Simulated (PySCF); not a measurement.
# O3Si3: levels of theory, part 4 of 4

Aim: for O3Si3, compare levels of theory; the runs are relaxation and vibrations and intensities.

PySCF 2.14.0; relaxation, pbe, def2-tzvp, and further levels as typed in the inputs.

## (5) Vibrations and intensities: vibrations and intensities, b3lyp, def2-tzvp

It takes the final geometry of step 4.

The input, run.py:

```python
from pyscf import gto, dft
from pyscf.hessian import thermo
import numpy as np
mol = gto.M(atom="mol.xyz", basis="def2-tzvp", verbose=4)
mf = dft.RKS(mol, xc="b3lyp").density_fit().run(conv_tol=1e-9)
mol.verbose = 0; x = mol.atom_coords(); n = x.size; h = np.zeros((n, n + 3))
def point(d):
    m = mol.set_geom_(x + d.reshape(-1, 3), unit="Bohr", inplace=False); s = dft.RKS(m, xc="b3lyp").density_fit()
    s.grids.level = 4
    s.run(mf.make_rdm1(), conv_tol=1e-10); g = s.nuc_grad_method(); g.grid_response = True
    return np.append(g.kernel(), s.dip_moment(unit="AU", verbose=0))
for k in range(n): d = np.zeros(n); d[k] = 0.01; h[k] = (point(d) - point(-d)) / 0.02
H = (h[:, :n] + h[:, :n].T) / 2
f = thermo.harmonic_analysis(mol, H.reshape(mol.natm, 3, mol.natm, 3).transpose(0, 2, 1, 3))
print("harmonic vibrations: frequency (1/cm), infrared intensity (km/mol)")
for w, q in zip(f["freq_wavenumber"], f["norm_mode"]): t = q.ravel() @ h[:, n:]; print(f"  {w.real - w.imag:9.2f} {974.88 * t @ t:9.2f}")
```

On the command line:

```bash
$ python run.py
```

Standard output:

```text
[INPUT] num. atoms = 6
[INPUT] num. electrons = 66
[INPUT] charge = 0
[INPUT] spin (= nelec alpha-beta = 2S) = 0
[INPUT] symmetry False subgroup None
[INPUT] Mole.unit = angstrom
[INPUT] Symbol           X                Y                Z      unit          X                Y                Z       unit  Magmom
[INPUT]  1 Si     1.790870310000   0.001049020000  -0.027347190000 AA    3.384254410515   0.001982360499  -0.051678699376 Bohr   0.0
[INPUT]  2 O      0.724543940000   1.290692250000  -0.015719050000 AA    1.369189611813   2.439054863599  -0.029704699438 Bohr   0.0
[INPUT]  3 Si    -0.930426690000   1.536966700000   0.002343800000 AA   -1.758251623086   2.904446125577   0.004429140091 Bohr   0.0
[INPUT]  4 O     -1.513912830000  -0.031354500000   0.014161960000 AA   -2.860880625165  -0.059251417773   0.026762225787 Bohr   0.0
[INPUT]  5 Si    -0.899683670000  -1.587876470000   0.010656810000 AA   -1.700155735044  -3.000651647941   0.020138452262 Bohr   0.0
[INPUT]  6 O      0.750201960000  -1.309381500000  -0.011161220000 AA    1.417676242512  -2.474372427572  -0.021091649016 Bohr   0.0

nuclear repulsion = 404.949365632128
number of shells = 72
number of NR pGTOs = 327
number of NR cGTOs = 204
basis = def2-tzvp
ecp = {}

******** <class 'pyscf.df.df_jk.DFRKS'> ********
method = DFRKS
initial guess = minao
damping factor = 0
level_shift factor = 0
DIIS = <class 'pyscf.scf.diis.CDIIS'>
diis_start_cycle = 1
diis_space = 8
diis_damp = 0
SCF conv_tol = 1e-09
SCF conv_tol_grad = None
SCF max_cycles = 50
direct_scf = False
XC library pyscf.dft.libxc version 7.0.0
    S. Lehtola, C. Steigemann, M. J.T. Oliveira, and M. A.L. Marques.,  SoftwareX 7, 1–5 (2018)
XC functionals = b3lyp
    P. J. Stephens, F. J. Devlin, C. F. Chabalowski, and M. J. Frisch.,  J. Phys. Chem. 98, 11623 (1994)
radial grids:
    Treutler-Ahlrichs [JCP 102, 346 (1995); DOI:10.1063/1.469408] (M4) radial grids

becke partition: Becke, JCP 88, 2547 (1988); DOI:10.1063/1.454033
pruning grids: <function nwchem_prune at 0xed60178c42c0>
grids dens level: 3
symmetrized grids: False
atomic radii adjust function: <function treutler_atomic_radii_adjust at 0xed60178c4900>
small_rho_cutoff = 0
Set gradient conv threshold to 3.16228e-05
Initial guess from minao.
tot grids = 99792
******** <class 'pyscf.df.df.DF'> ********
auxbasis = def2-tzvp-jkfit
init E= -1095.11499968996
  HOMO = -0.25838424363225  LUMO = -0.100715050249009  gap/eV = 4.29040
cycle= 1 E= -1094.1629872543  delta_E= 0.952  |g|= 1.46  |ddm|= 2.33
  HOMO = -0.117683789211869  LUMO = -0.045803180911153  gap/eV = 1.95597
cycle= 2 E= -1092.77811580979  delta_E= 1.38  |g|= 2.95  |ddm|= 2.12
  HOMO = -0.260845575565748  LUMO = -0.0954487150198268  gap/eV = 4.50068
cycle= 3 E= -1094.5279312289  delta_E= -1.75  |g|= 0.157  |ddm|= 1.61
  HOMO = -0.251061041103516  LUMO = -0.0792820345743991  gap/eV = 4.67434
cycle= 4 E= -1094.5336533886  delta_E= -0.00572  |g|= 0.0526  |ddm|= 0.21
  HOMO = -0.253465157626485  LUMO = -0.08282344104655  gap/eV = 4.64340
cycle= 5 E= -1094.53424456397  delta_E= -0.000591  |g|= 0.00552  |ddm|= 0.0459
  HOMO = -0.253397893937456  LUMO = -0.0828605300405455  gap/eV = 4.64056
cycle= 6 E= -1094.53425193773  delta_E= -7.37e-06  |g|= 0.000564  |ddm|= 0.0046
  HOMO = -0.25346007940461  LUMO = -0.0828880236394058  gap/eV = 4.64150
cycle= 7 E= -1094.53425195096  delta_E= -1.32e-08  |g|= 0.000559  |ddm|= 0.000788
  HOMO = -0.253455481685212  LUMO = -0.0828886849242705  gap/eV = 4.64136
cycle= 8 E= -1094.53425200515  delta_E= -5.42e-08  |g|= 0.000114  |ddm|= 0.000288
  HOMO = -0.253453404163569  LUMO = -0.0828874173804417  gap/eV = 4.64134
cycle= 9 E= -1094.53425200752  delta_E= -2.37e-09  |g|= 1.19e-05  |ddm|= 7.27e-05
  HOMO = -0.253453284048193  LUMO = -0.0828875466695918  gap/eV = 4.64133
cycle= 10 E= -1094.53425200754  delta_E= -1.93e-11  |g|= 6.18e-06  |ddm|= 1.42e-05
  HOMO = -0.253453152372841  LUMO = -0.0828874093290869  gap/eV = 4.64133
Extra cycle  E= -1094.53425200753  delta_E= 6.82e-12  |g|= 7.92e-06  |ddm|= 1.45e-05
converged SCF energy = -1094.53425200753
harmonic vibrations: frequency (1/cm), infrared intensity (km/mol)
     107.97      0.00
     108.20      0.00
     213.65      0.71
     310.53     19.82
     310.70     19.80
     528.73      0.00
     586.45      0.00
     618.26     24.51
     618.47     24.66
     748.29      0.00
     969.19    776.76
     969.31    776.78
```

Run time: 24 min. Hardware: 2 threads of Arm Neoverse V1, shared host.

Harmonic frequencies from the force constants, with isotope-averaged masses (PySCF's default) and rigid motions projected out (i: imaginary):

```csv
mode,cm⁻¹,IR (km/mol)
1,108,0.0
2,108,0.0
3,214,0.7
4,311,19.8
5,311,19.8
6,529,0.0
7,586,0.0
8,618,24.5
9,618,24.7
10,748,0.0
11,969,776.8
12,969,776.8
```

## (6) Summary of results

What follows sums up all 4 parts.

```
                     quantity            value
harmonic frequencies (step 3)   84 to 929 cm⁻¹
   zero-point energy (step 3)         0.358 eV
harmonic frequencies (step 5)  108 to 969 cm⁻¹
   zero-point energy (step 5)         0.378 eV
```

What this shows: In step 3 all modes are real: a minimum. In step 5 all modes are real: a minimum.
